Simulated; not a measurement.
# An interface of AlRu on C, part 2 of 4

The task, for C: relax bulk AlRu, strain AlRu to the base's plane, then build the interface, and read its line-up and energy.

DFT PBE+D3(BJ), scalar-relativistic, plane waves, PAW. Earlier steps stand in the parts before.

**7. Variant: basis.precision f64, xc revpbe, occupations.method tetrahedron_uncorrected, eigensolver.kind davidson, ecutwfc left out, width left out**

The COD entry's cell or inner coordinates are ideal or old and differ from later refinements, so a difference from it is no clean test against experiment.

input.yaml

```yaml
crystal:
  lattice:
    - [4.2694700189, 0.0, 0.0]
    - [-2.1347350095, 3.6974694971, 0.0]
    - [0.0, 0.0, 6.7384325217]
  atoms:
    - { symbol: C, position: [0.3333333333, 0.6666666667, 0.0025000174] }
    - { symbol: C, position: [0.0, 0.0, 0.0025000174] }
    - { symbol: C, position: [0.6666666667, 0.3333333333, 0.0025000174] }
    - { symbol: C, position: [0.3333333333, 0.6666666667, 0.5025000174] }
    - { symbol: C, position: [0.0, 0.0, 0.5025000174] }
    - { symbol: C, position: [0.6666666667, 0.3333333333, 0.5025000174] }
    - { symbol: C, position: [0.6666666667, 0.6666666667, 0.0024999826] }
    - { symbol: C, position: [0.3333333333, 0.0, 0.0024999826] }
    - { symbol: C, position: [0.0, 0.3333333333, 0.0024999826] }
    - { symbol: C, position: [0.3333333333, 0.3333333333, 0.5024999826] }
    - { symbol: C, position: [0.0, 0.6666666667, 0.5024999826] }
    - { symbol: C, position: [0.6666666667, 0.0, 0.5024999826] }
basis:
  precision: f64
kpoints:
  mp_grid: { grid: [9, 9, 5] }
hamiltonian:
  xc: revpbe
  dispersion: d3bj
scf:
  occupations: { method: tetrahedron_uncorrected }
  eigensolver: { kind: davidson }
output:
  forces: true
  eigenvalues: true
  stress: true
```

Started as:

```sh
dft run input.yaml --threads 4 --pin off --max-ram 10240MiB --backend cpu --events-out ev --progress --plain --runs-dir out
```

The program printed, cut to the lines that bear on the results:

```text
Warning: RAYON_NUM_THREADS=4 ignored (pool sized by the plan → 4); use --threads N
[...]
Pseudopotentials: kind: paw
Pseudopotential: C, paw, valence charge 4, recommended cutoff 420 eV (normal), C.paw
Functional definition: revPBE
[...]
davidson cushion auto → on  (no smearing: the cushion is to keep the highest requested band from converging to the state above it; pin scf.eigensolver.cushion to override)
Crystal: 12 atoms, lattice volume = 106.374 Å³
[...]
  atom   5  C     -0.00000000    -0.00000000     0.00000000
  atom   6  C     -0.00000000    -0.00000000     0.00000000
  atom   7  C     -0.00000000     0.00000000     0.00000000
  atom   8  C     -0.00000000     0.00000000     0.00000000
[...]
--- Stress (GPa, compression-positive) ---
        3.403277       0.000000       0.000000
       -0.000000       3.403277      -0.000000
        0.000000      -0.000000      -1.955902
  P = ⅓ Tr σ = 1.6169 GPa (16.169 kbar)
--- Band table (eV; the first three rows and the last of 36) ---
[...]
```

Wall time 0.99 s (4 threads of AMD EPYC 9R45 (Zen 5), shared host); peak memory 0.5 GiB.

| run | ending | energy change | pressure (GPa) | gap (eV) | force (eV/Å) | cycles | time |
| --- | --- | --- | --- | --- | --- | --- | --- |
| step 6 | converged | - | 0.0 | 0.00 | 0.00 | 7 | 0.76 s |
| variant | converged | not comparable | 1.6 | 0.00 | 0.00 | 7 | 0.99 s |

A change of functional puts the total energy on another scale; the pressure goes from 0.0 to 1.6 GPa. The smearing changed too.

Bulk reference and slab share their plane, in-plane mesh and smearing. 

**8. The film's bulk on the base's lattice**

The (111) plane of AlRu is fitted to the (001) plane of C, a strain of +1.5 % along x and +1.5 % along y; the third vector and the atoms relax.

input.yaml

```yaml
crystal:
  lattice:
    - [4.2694700189, 0.0, 0.0]
    - [-2.1347350095, 3.6974694971, 0.0]
    - [-2.1347350095, 1.2324898324, 1.6858781659]
  atoms:
    - { symbol: Al, position: [0.0, 0.0, 0.0] }
    - { symbol: Ru, position: [0.5, 0.5, 0.5] }
basis:
  ecutwfc: 420
kpoints:
  mp_grid: { grid: [9, 9, 20] }
hamiltonian:
  xc: pbe
  dispersion: d3bj
scf:
  occupations: { method: gaussian, width: 0.1 }
output:
  forces: true
  stress: true
  eigenvalues: true
relax:
  adjacent_minimum: "off"
  f_tol: 0.01
  max_steps: 50
  cell: { fix: [a, b, gamma], stress_tol: 0.1 }
```

Started as:

```sh
dft run input.yaml --threads 4 --pin off --max-ram 10240MiB --backend cpu --events-out ev --progress --plain --runs-dir out
```

The program printed:

```text
Warning: crystal.symmetry: narrowed to the stabiliser of the k-point mesh — unitary ops 12 → 4; excluded 8 operations that carry a point of the 9×9×20 mesh (shift [0, 0, 0]) off the mesh (the run samples exactly the mesh kpoints.mp_grid names, as under crystal.symmetry.detect: false, and its converged state has the mesh's symmetry, not the crystal's; ε∞, the Born charges and the force constants of a linear response (`dielectric:` by the response, `phonons.method: dfpt`) are averaged over those of the crystal's operations that the state keeps within a tolerance, where `mesh_tensors`, `unaveraged_element` or `gamma_mean_max_change_ev_ang2` stands beside them; a row that `dielectric.field_direction` solves alone is averaged likewise, with nothing beside; a Γ-centred mesh of equal divisions is mapped onto itself by every operation and keeps the whole group, as does a half-shifted one under kpoints.further_shifts: images)
Warning: RAYON_NUM_THREADS=4 ignored (pool sized by the plan → 4); use --threads N
basis.fft_grid_basis auto: the FFT boxes are laid along the combinations [[1, 0, 1], [0, 1, -1], [0, 0, 1]] of the cell's own vectors, 2.986, 2.986 and 2.986 Å long. The dense box has 20×20×20 points. Along the cell's own vectors, as sized, it would have 30×30×20, 2.25 times as many. basis.fft_grid_basis: typed keeps the cell's own vectors: state it where this run's energies or levels are differenced outside the engine with another run's, or held beside a run that keeps those vectors.
[... 9 set-up lines as earlier in the session ...]
Crystal: 2 atoms, lattice volume = 26.614 Å³
Basis set: ecut = 420 eV, 491 PW (Γ), FFT grids on a1+a3, a2−a3, a3, exchange–correlation on 40×40×40 points (8 copies of the dense FFT grid, shifted against one another)
Bands: 14, of which v1, the nominal top of the filled ones, is band 10 counted from 1 (9 counted from 0)
Symmetry: 4 space group operations
k-points: 455 of 1620
[... 8 set-up lines as earlier in the session ...]
SCF iter   1: F=—  HF=-6418.485452 eV  |F-HF|=—  |Δ(HF+E_count)|=         —  Δρ=3.92e-3  dr2=4.22e-3  ethr=1.77e-3  ⟨swp⟩=5.0  Hψ=34279  notcnv=0
preconditioner: auto → none  [metal: Δε(μ)=0.005 eV  Ē_g=8.921 eV  σ=0.100 eV  W_gap=0.03  n_scr=6 (ndim 8)  ℏωp=23.9 eV  f_vac=0.000  D(μ)=1.60/eV (n_scr^D=18)  sad-step TF]
SCF iter   2: F=—  HF=-6418.484738 eV  |F-HF|=—  |Δ(HF+E_count)|=   7.14e-4  Δρ=2.37e-3  dr2=1.80e-3  ethr=2.22e-5  ⟨swp⟩=2.0  Hψ=10479  notcnv=0
SCF iter   3: F=—  HF=-6418.484372 eV  |F-HF|=—  |Δ(HF+E_count)|=   3.65e-4  Δρ=3.18e-4  dr2=2.05e-5  ethr=9.47e-6  ⟨swp⟩=2.0  Hψ=8143  notcnv=0
SCF iter   4: F=—  HF=-6418.484280 eV  |F-HF|=—  |Δ(HF+E_count)|=   9.23e-5  Δρ=9.78e-5  dr2=1.51e-6  ethr=1.08e-7  ⟨swp⟩=2.0  Hψ=8258  notcnv=0
iter 5 did not close the SCF: its close was put off for the readings that it lacked (scf_convergence_deferred on its scf_iter line)
SCF iter   5: F=-6418.484280 eV  HF=-6418.484280 eV  |F-HF|=1.14e-8  |Δ(HF+E_count)|=   1.64e-7  Δρ=1.39e-5  dr2=1.98e-8  ethr=7.97e-9  ⟨swp⟩=2.2  Hψ=10285  notcnv=0
SCF iter   6: F=-6418.484280 eV  HF=-6418.484280 eV  |F-HF|=4.73e-10  |Δ(HF+E_count)|=   4.86e-9  Δρ=3.02e-6  dr2=8.69e-10  ethr=1.04e-10  ⟨swp⟩=2.6  Hψ=22112  notcnv=0
SCF 1 converged in 6 iterations: F = -6418.484280 eV  dr2 = 8.69e-10
relax step   1: F+E_penalty+E_count = -6418.48428001 eV  Δ(F+E_penalty+E_count) = +0.000e0 eV  max|allowed force component| = 9.861e-32 eV/Å  Δτ_max = 0.0000 Å  P = -2.432 GPa  Ω = 26.614 Å³  fix = [a, b, gamma]  reactions: a -5.479, b -5.479 GPa; gamma +3.265 GPa/rad  (6 SCF iters, dr2 threshold 1.00e-7 eV, accepted)
Crystal: 2 atoms, lattice volume = 26.814 Å³
Basis set: ecut = 420 eV, 501 PW (Γ), FFT grids on a1+a3, a2−a3, a3, exchange–correlation on 40×40×40 points (8 copies of the dense FFT grid, shifted against one another)
[... 2 set-up lines as earlier in the session ...]
iter 1 solved again at ethr=1.59e-6 eV; its pass at ethr=3.10e-3 eV (dr2=3.02e-4 eV) is discarded
SCF iter   1: F=—  HF=-6418.486939 eV  |F-HF|=—  |Δ(HF+E_count)|=         —  Δρ=1.05e-3  dr2=3.27e-4  ethr=1.59e-6  ⟨swp⟩=2.0  Hψ=39677  notcnv=0
preconditioner: auto → none  [metal: Δε(μ)=0.008 eV  Ē_g=8.875 eV  σ=0.100 eV  W_gap=0.04  n_scr=6 (ndim 8)  ℏωp=23.8 eV  f_vac=0.000  D(μ)=1.68/eV (n_scr^D=18)]
SCF iter   2: F=—  HF=-6418.486864 eV  |F-HF|=—  |Δ(HF+E_count)|=   7.52e-5  Δρ=3.71e-4  dr2=3.25e-5  ethr=1.59e-6  ⟨swp⟩=1.4  Hψ=7031  notcnv=0
SCF iter   3: F=—  HF=-6418.486749 eV  |F-HF|=—  |Δ(HF+E_count)|=   1.15e-4  Δρ=7.70e-5  dr2=1.47e-6  ethr=1.71e-7  ⟨swp⟩=1.3  Hψ=7010  notcnv=0
iter 4 did not close the SCF: its close was put off for the readings that it lacked (scf_convergence_deferred on its scf_iter line)
SCF iter   4: F=-6418.486748 eV  HF=-6418.486748 eV  |F-HF|=2.32e-9  |Δ(HF+E_count)|=   2.16e-7  Δρ=1.19e-5  dr2=1.06e-8  ethr=7.75e-9  ⟨swp⟩=2.4  Hψ=8603  notcnv=0
iter 5 did not close the SCF: its close was put off for the readings that it lacked (scf_convergence_deferred on its scf_iter line)
SCF iter   5: F=-6418.486748 eV  HF=-6418.486748 eV  |F-HF|=4.37e-11  |Δ(HF+E_count)|=   3.02e-9  Δρ=2.88e-6  dr2=9.15e-10  ethr=5.59e-11  ⟨swp⟩=2.2  Hψ=10429  notcnv=0
SCF iter   6: F=-6418.486748 eV  HF=-6418.486748 eV  |F-HF|=1.18e-11  |Δ(HF+E_count)|=  3.20e-10  Δρ=3.87e-7  dr2=2.38e-11  ethr=4.81e-12  ⟨swp⟩=1.2  Hψ=17478  notcnv=0
SCF 2 converged in 6 iterations: F = -6418.486748 eV  dr2 = 2.38e-11
relax step   2: F+E_penalty+E_count = -6418.48674849 eV  Δ(F+E_penalty+E_count) = -2.468e-3 eV  max|allowed force component| = 4.970e-29 eV/Å  Δτ_max = 0.0000 Å  P = -4.057 GPa  Ω = 26.814 Å³  energy of the carried Pulay correction = -8.642e-5 eV  fix = [a, b, gamma]  reactions: a -6.303, b -6.303 GPa; gamma +3.693 GPa/rad  (6 SCF iters, dr2 threshold 2.00e-7 eV, accepted)
Crystal: 2 atoms, lattice volume = 26.841 Å³
iter 1 solved again at ethr=2.39e-8 eV; its pass at ethr=3.10e-3 eV (dr2=4.53e-6 eV) is discarded
SCF iter   1: F=—  HF=-6418.486886 eV  |F-HF|=—  |Δ(HF+E_count)|=         —  Δρ=1.38e-4  dr2=5.52e-6  ethr=2.39e-8  ⟨swp⟩=2.0  Hψ=37303  notcnv=0
preconditioner: auto → none  [metal: Δε(μ)=0.011 eV  Ē_g=8.866 eV  σ=0.100 eV  W_gap=0.06  n_scr=6 (ndim 8)  ℏωp=23.8 eV  f_vac=0.000  D(μ)=1.69/eV (n_scr^D=18)]
SCF iter   2: F=—  HF=-6418.486775 eV  |F-HF|=—  |Δ(HF+E_count)|=   1.11e-4  Δρ=5.26e-5  dr2=7.20e-7  ethr=2.39e-8  ⟨swp⟩=2.2  Hψ=9248  notcnv=0
iter 3 did not close the SCF: its close was put off for the readings that it lacked (scf_convergence_deferred on its scf_iter line)
SCF iter   3: F=-6418.486775 eV  HF=-6418.486775 eV  |F-HF|=4.97e-9  |Δ(HF+E_count)|=   1.85e-7  Δρ=7.97e-6  dr2=1.11e-8  ethr=3.79e-9  ⟨swp⟩=2.0  Hψ=8475  notcnv=0
iter 4 did not close the SCF: its close was put off for the readings that it lacked (scf_convergence_deferred on its scf_iter line)
SCF iter   4: F=-6418.486775 eV  HF=-6418.486775 eV  |F-HF|=1.08e-10  |Δ(HF+E_count)|=  8.34e-10  Δρ=1.37e-6  dr2=1.08e-10  ethr=5.82e-11  ⟨swp⟩=2.1  Hψ=10396  notcnv=0
iter 5 did not close the SCF: its close was put off for the readings that it lacked (scf_convergence_deferred on its scf_iter line)
SCF iter   5: F=-6418.486775 eV  HF=-6418.486775 eV  |F-HF|=3.64e-12  |Δ(HF+E_count)|=  1.16e-10  Δρ=2.05e-7  dr2=6.45e-12  ethr=1.00e-12  ⟨swp⟩=1.8  Hψ=8160  notcnv=0
SCF iter   6: F=-6418.486775 eV  HF=-6418.486775 eV  |F-HF|=1.82e-12  |Δ(HF+E_count)|=  9.09e-13  Δρ=4.25e-8  dr2=2.46e-13  ethr=1.00e-12  ⟨swp⟩=1.0  Hψ=14571  notcnv=0
SCF 3 converged in 6 iterations: F = -6418.486775 eV  dr2 = 2.46e-13
relax step   3: F+E_penalty+E_count = -6418.48677491 eV  Δ(F+E_penalty+E_count) = -2.642e-5 eV  max|allowed force component| = 3.205e-31 eV/Å  Δτ_max = 0.0000 Å  P = -4.269 GPa  Ω = 26.841 Å³  energy of the carried Pulay correction = -9.799e-5 eV  fix = [a, b, gamma]  reactions: a -6.412, b -6.412 GPa; gamma +3.753 GPa/rad  (6 SCF iters, dr2 threshold 2.00e-7 eV, accepted)
Basis set: ecut = 420 eV, 501 PW (Γ), FFT grids on a1+a3, a2−a3, a3, exchange–correlation on 48×48×48 points (8 copies of the dense FFT grid, shifted against one another)
[... 1 set-up line as earlier in the session ...]
iter 1 solved again at ethr=8.54e-9 eV; its pass at ethr=3.10e-3 eV (dr2=1.62e-6 eV) is discarded
SCF iter   1: F=—  HF=-6418.486892 eV  |F-HF|=—  |Δ(HF+E_count)|=         —  Δρ=2.66e-5  dr2=2.46e-8  ethr=8.54e-9  ⟨swp⟩=3.0  Hψ=50533  notcnv=0
SCF iter   2: F=—  HF=-6418.486874 eV  |F-HF|=—  |Δ(HF+E_count)|=   1.85e-5  Δρ=1.23e-5  dr2=4.13e-9  ethr=1.30e-10  ⟨swp⟩=2.1  Hψ=10183  notcnv=0
SCF iter   3: F=—  HF=-6418.486874 eV  |F-HF|=—  |Δ(HF+E_count)|=   2.71e-8  Δρ=2.63e-6  dr2=1.71e-10  ethr=2.18e-11  ⟨swp⟩=2.1  Hψ=10564  notcnv=0
iter 4 did not close the SCF: its close was put off for the readings that it lacked (scf_convergence_deferred on its scf_iter line)
SCF iter   4: F=-6418.486874 eV  HF=-6418.486874 eV  |F-HF|=1.27e-11  |Δ(HF+E_count)|=   1.50e-9  Δρ=2.61e-7  dr2=4.23e-12  ethr=1.00e-12  ⟨swp⟩=2.6  Hψ=10950  notcnv=0
iter 5 did not close the SCF: its close was put off for the readings that it lacked (scf_convergence_deferred on its scf_iter line)
SCF iter   5: F=-6418.486874 eV  HF=-6418.486874 eV  |F-HF|=1.82e-12  |Δ(HF+E_count)|=  1.27e-11  Δρ=4.92e-8  dr2=4.13e-13  ethr=1.00e-12  ⟨swp⟩=1.0  Hψ=6370  notcnv=0
iter 6 did not close the SCF: its close was put off for the readings that it lacked (scf_convergence_deferred on its scf_iter line)
SCF iter   6: F=-6418.486874 eV  HF=-6418.486874 eV  |F-HF|=9.09e-13  |Δ(HF+E_count)|=    0.00e0  Δρ=6.91e-9  dr2=7.97e-15  ethr=1.00e-12  ⟨swp⟩=1.0  Hψ=6370  notcnv=0
iter 7 did not close the SCF: its close was put off for the readings that it lacked (scf_convergence_deferred on its scf_iter line)
SCF iter   7: F=-6418.486874 eV  HF=-6418.486874 eV  |F-HF|=1.82e-12  |Δ(HF+E_count)|=    0.00e0  Δρ=1.85e-9  dr2=2.65e-16  ethr=1.00e-12  ⟨swp⟩=1.0  Hψ=6370  notcnv=0
SCF iter   8: F=-6418.486874 eV  HF=-6418.486874 eV  |F-HF|=1.82e-12  |Δ(HF+E_count)|=  9.09e-13  Δρ=4.04e-10  dr2=1.06e-17  ethr=1.00e-12  ⟨swp⟩=1.0  Hψ=14598  notcnv=0
SCF 4 converged in 8 iterations: F = -6418.486874 eV  dr2 = 1.06e-17
relax step   4: F+E_penalty+E_count = -6418.48687366 eV  Δ(F+E_penalty+E_count) = -9.875e-5 eV  max|allowed force component| = 9.861e-32 eV/Å  Δτ_max = 0.0000 Å  P = -4.268 GPa  Ω = 26.841 Å³  fix = [a, b, gamma]  reactions: a -6.413, b -6.413 GPa; gamma +3.753 GPa/rad  stress off target by 2.14e-2 GPa on what of the cell is left free  SCF on the basis re-selected at this cell (its energy is not comparable with the rows above)  (8 SCF iters)
basis re-selected at this cell: Δ(F+E_penalty+E_count) = -9.875e-5 eV, ΔP = +0.001 GPa vs the last step (what re-selecting the basis moved, of the pressure what is left beyond the Pulay correction that the steps carried, after the strain that the cell walked since its last selection, with what the two solves' SCF thresholds leave and, on support functions, any second-order correction that the steps lacked; it is no measure of the basis error at this ecutwfc). The dense FFT grid was sized anew with the basis: this SCF ran on 24×24×24 points, the steps before it on 20×20×20, so part of this shift can come from that change (see relax.cell in the input reference). This SCF's stress stands 2.14e-2 GPa from its target on what of the cell is left free (relax.cell.stress_tol is 1.00e-1 GPa) and its largest allowed force component is 9.86e-32 eV/Å (relax.f_tol is 1.00e-2 eV/Å): within both
SCF converged after 8 iterations
Free energy (F): -6418.486874 eV
Harris-Foulkes:  -6418.486874 eV  (|F-HF|=1.82e-12)
Internal energy: -6418.478434 eV  (E = F + TS)
E sigma→0 (E₀):  -6418.482654 eV
Entropy (-TS):   -0.008440 eV (-4.220 meV/atom)
Fermi energy:    16.046474 eV
--- Per-component energies (eV) ---
  E_band       = -120.730675
  E_kinetic    = 543.161947
  E_local      = -1800.415518  (includes V_loc(G=0)·N_el)
  E_nonlocal   = 354.617327
  E_hartree    = 639.733846
  E_xc         = -232.202666
  E_vxc        = -270.695152  (∫ρ·V_xc dr)
  E_paw        = -3929.216367  (= ΣΔE_a)
  E_vpaw       = -226.866796  (= ΣTr[D̂ρ^β])
  E_aug_tail   = -0.000175  (compensation charges beyond the density's cutoff)
  E_ewald      = -1993.129390
  E_disp       = -1.027438  (pairwise vdW)
  E_smearing   = -0.008440  (= −TS)
  E_closure    = 0.000000  (closes the sum)
  Σ components = -6418.486874   (vs F -6418.486874, Δ=0.00e0)
--- Forces (eV/Å), atoms counted from 1 ---
  atom   1  Al    -0.00000000     0.00000000     0.00000000
  atom   2  Ru     0.00000000     0.00000000     0.00000000
  max |Σ_I F_I| component: 1.97e-31 eV/Å
--- Stress (GPa, compression-positive) ---
       -6.390602      -0.037987      -0.003993
       -0.037987      -6.434466       0.002305
       -0.003993       0.002305       0.021374
  P = ⅓ Tr σ = -4.2679 GPa (-42.679 kbar)
--- Band table (eV; the first three rows and the last of 455) ---
  k-point 0: bands = ["-55.7347", "-25.6934", "-25.6831", "-25.6823", "6.4219", "12.5120", "12.5137", "16.1546", "16.2725", "16.2739", "22.1117", "22.1435", "22.1666", "26.9899"]
  k-point 1: bands = ["-55.7336", "-25.6981", "-25.6872", "-25.6864", "6.5708", "12.5608", "12.5626", "16.0023", "16.1811", "16.1826", "22.0353", "22.0503", "22.1000", "27.1446"]
  k-point 2: bands = ["-55.7303", "-25.7112", "-25.6992", "-25.6985", "7.0067", "12.7037", "12.7056", "15.6009", "15.9059", "15.9073", "21.7798", "21.7924", "22.0991", "27.5966"]
  k-point 454: bands = ["-55.7072", "-25.8484", "-25.8468", "-25.6603", "10.1175", "12.4409", "14.0027", "14.3513", "15.2477", "15.2699", "18.1037", "21.4821", "23.2639", "26.6795"]
--- Relaxed structure (3 steps of the walk, 3 accepted, 1 SCFs on fresh bases) ---
  F+E_penalty+E_count = -6418.48687366 eV   max|allowed force component| = 9.861e-32 eV/Å   (the final SCF, on the basis selected at the relaxed cell)
  cell:  # Å, volume = 26.8415 Å³
    - [4.269469394111717, 3.607627865294389e-7, 0.0023098071781374814]
    - [-2.134734384676129, 3.6974691363334147, -0.0023098071935861914]
    - [-2.1338225234384804, 1.231963008297955, 1.6987688293400407]
  atoms:
    - { symbol: Al, position: [0.0, 0.0, 0.0] }
    - { symbol: Ru, position: [0.5, 0.5000000000000001, 0.5000000000000001] }
```

It took 3.8 s on 4 threads of AMD EPYC 9R45 (Zen 5), shared host; peak memory 0.54 GiB.

Step by step:

| step | energy from step 1 (eV/cell) | largest force component (eV/Å) | pressure (GPa) | volume (Å³) |
| --- | --- | --- | --- | --- |
| 1 | 0.0000 | 0.0000 | -2.43 | 26.61 |
| 2 | -0.0025 | 0.0000 | -4.06 | 26.81 |
| 3 | -0.0025 | 0.0000 | -4.27 | 26.84 |
| 4 | -0.0026 | 0.0000 | -4.27 | 26.84 |

Step 1 is the start. Step 4 repeats the geometry before it on a plane-wave basis chosen anew for that cell, so its energy need not be comparable with the rows above.

Lengths and angles in the start's conventional setting:

|  | before | after | change |
| --- | --- | --- | --- |
| a (Å) | 4.269 | 4.269 | 0.0 % |
| b (Å) | 4.269 | 4.269 | 0.0 % |
| c (Å) | 5.058 | 5.101 | +0.9 % |
| α (°) | 90.00 | 90.06 | +0.1 % |
| β (°) | 90.00 | 89.94 | -0.1 % |
| volume (Å³/atom) | 13.31 | 13.42 | +0.9 % |
| shortest distance (Å) | 2.529 | 2.550 | +0.9 % |
| space group (0.01 Å) | R-3m | R-3m | same |

**9. Changing settings: lower_state_search standard**

input.yaml

```yaml
crystal:
  lattice:
    - [4.2694693941, 3.608e-07, 0.0023098072]
    - [-2.1347343847, 3.6974691363, -0.0023098072]
    - [-2.1338225234, 1.2319630083, 1.6987688293]
  atoms:
    - { symbol: Al, position: [0.0, 0.0, 0.0] }
    - { symbol: Ru, position: [0.5, 0.5, 0.5] }
basis:
  ecutwfc: 420
kpoints:
  mp_grid: { grid: [9, 9, 20] }
hamiltonian:
  xc: pbe
  dispersion: d3bj
scf:
  occupations: { method: gaussian, width: 0.1 }
  lower_state_search: standard
output:
  forces: true
  eigenvalues: true
  stress: true
```

Started as:

```sh
dft run input.yaml --threads 4 --pin off --max-ram 10240MiB --backend cpu --events-out ev --progress --plain --runs-dir out
```

The program printed, cut to the lines that bear on the results:

```text
Warning: RAYON_NUM_THREADS=4 ignored (pool sized by the plan → 4); use --threads N
[...]
[... 4 set-up lines as earlier in the session ...]
[...]
Crystal: 2 atoms, lattice volume = 26.841 Å³
[...]
  atom   2  Ru     0.00000000     0.00000000     0.00000000
[...]
--- Stress (GPa, compression-positive) ---
       -6.390629      -0.037972      -0.003969
       -0.037972      -6.434476       0.002291
       -0.003969       0.002291       0.021341
  P = ⅓ Tr σ = -4.2679 GPa (-42.679 kbar)
--- Band table (eV; the first three rows and the last of 455) ---
  k-point 0: bands = ["-55.7347", "-25.6934", "-25.6831", "-25.6823", "6.4219", "12.5120", "12.5137", "16.1546", "16.2725", "16.2739", "22.1117", "22.1435", "22.1666", "26.9899"]
[...]
```

Run time: 0.89 s. Hardware: 4 threads of AMD EPYC 9R45 (Zen 5), shared host; peak memory 0.51 GiB.

| run | ending | energy change | pressure (GPa) | gap (eV) | force (eV/Å) | cycles | time |
| --- | --- | --- | --- | --- | --- | --- | --- |
| step 8 | converged | 0 | -4.3 | 0.00 | 0.00 | - | 3.8 s |
| variant | converged | 0.0 meV/atom | -4.3 | 0.00 | 0.00 | 6 | 0.89 s |

The changed input (search for lower states) leaves the energy the same to the digits printed.

The pressure that remains comes from the held plane.

**10. Single point of the strained film**

input.yaml

```yaml
crystal:
  lattice:
    - [4.2694693941, 3.608e-07, 0.0023098072]
    - [-2.1347343847, 3.6974691363, -0.0023098072]
    - [-2.1338225234, 1.2319630083, 1.6987688293]
  atoms:
    - { symbol: Al, position: [0.0, 0.0, 0.0] }
    - { symbol: Ru, position: [0.5, 0.5, 0.5] }
basis:
  ecutwfc: 420
kpoints:
  mp_grid: { grid: [9, 9, 20] }
hamiltonian:
  xc: pbe
  dispersion: d3bj
scf:
  occupations: { method: gaussian, width: 0.1 }
output:
  forces: true
  stress: true
  eigenvalues: true
```

Started as:

```sh
dft run input.yaml --threads 4 --pin off --max-ram 10240MiB --backend cpu --events-out ev --progress --plain --runs-dir out
```

The program printed, cut to the lines that bear on the results:

```text
Warning: RAYON_NUM_THREADS=4 ignored (pool sized by the plan → 4); use --threads N
[...]
[... 4 set-up lines as earlier in the session ...]
[...]
Crystal: 2 atoms, lattice volume = 26.841 Å³
[...]
  atom   2  Ru     0.00000000     0.00000000     0.00000000
[...]
--- Stress (GPa, compression-positive) ---
       -6.390629      -0.037972      -0.003969
       -0.037972      -6.434476       0.002291
       -0.003969       0.002291       0.021341
  P = ⅓ Tr σ = -4.2679 GPa (-42.679 kbar)
--- Band table (eV; the first three rows and the last of 455) ---
  k-point 0: bands = ["-55.7347", "-25.6934", "-25.6831", "-25.6823", "6.4219", "12.5120", "12.5137", "16.1546", "16.2725", "16.2739", "22.1117", "22.1435", "22.1666", "26.9899"]
[...]
```

It took 0.88 s on 4 threads of AMD EPYC 9R45 (Zen 5), shared host; peak memory 0.5 GiB.

(Part 2 of 4 ends here.)
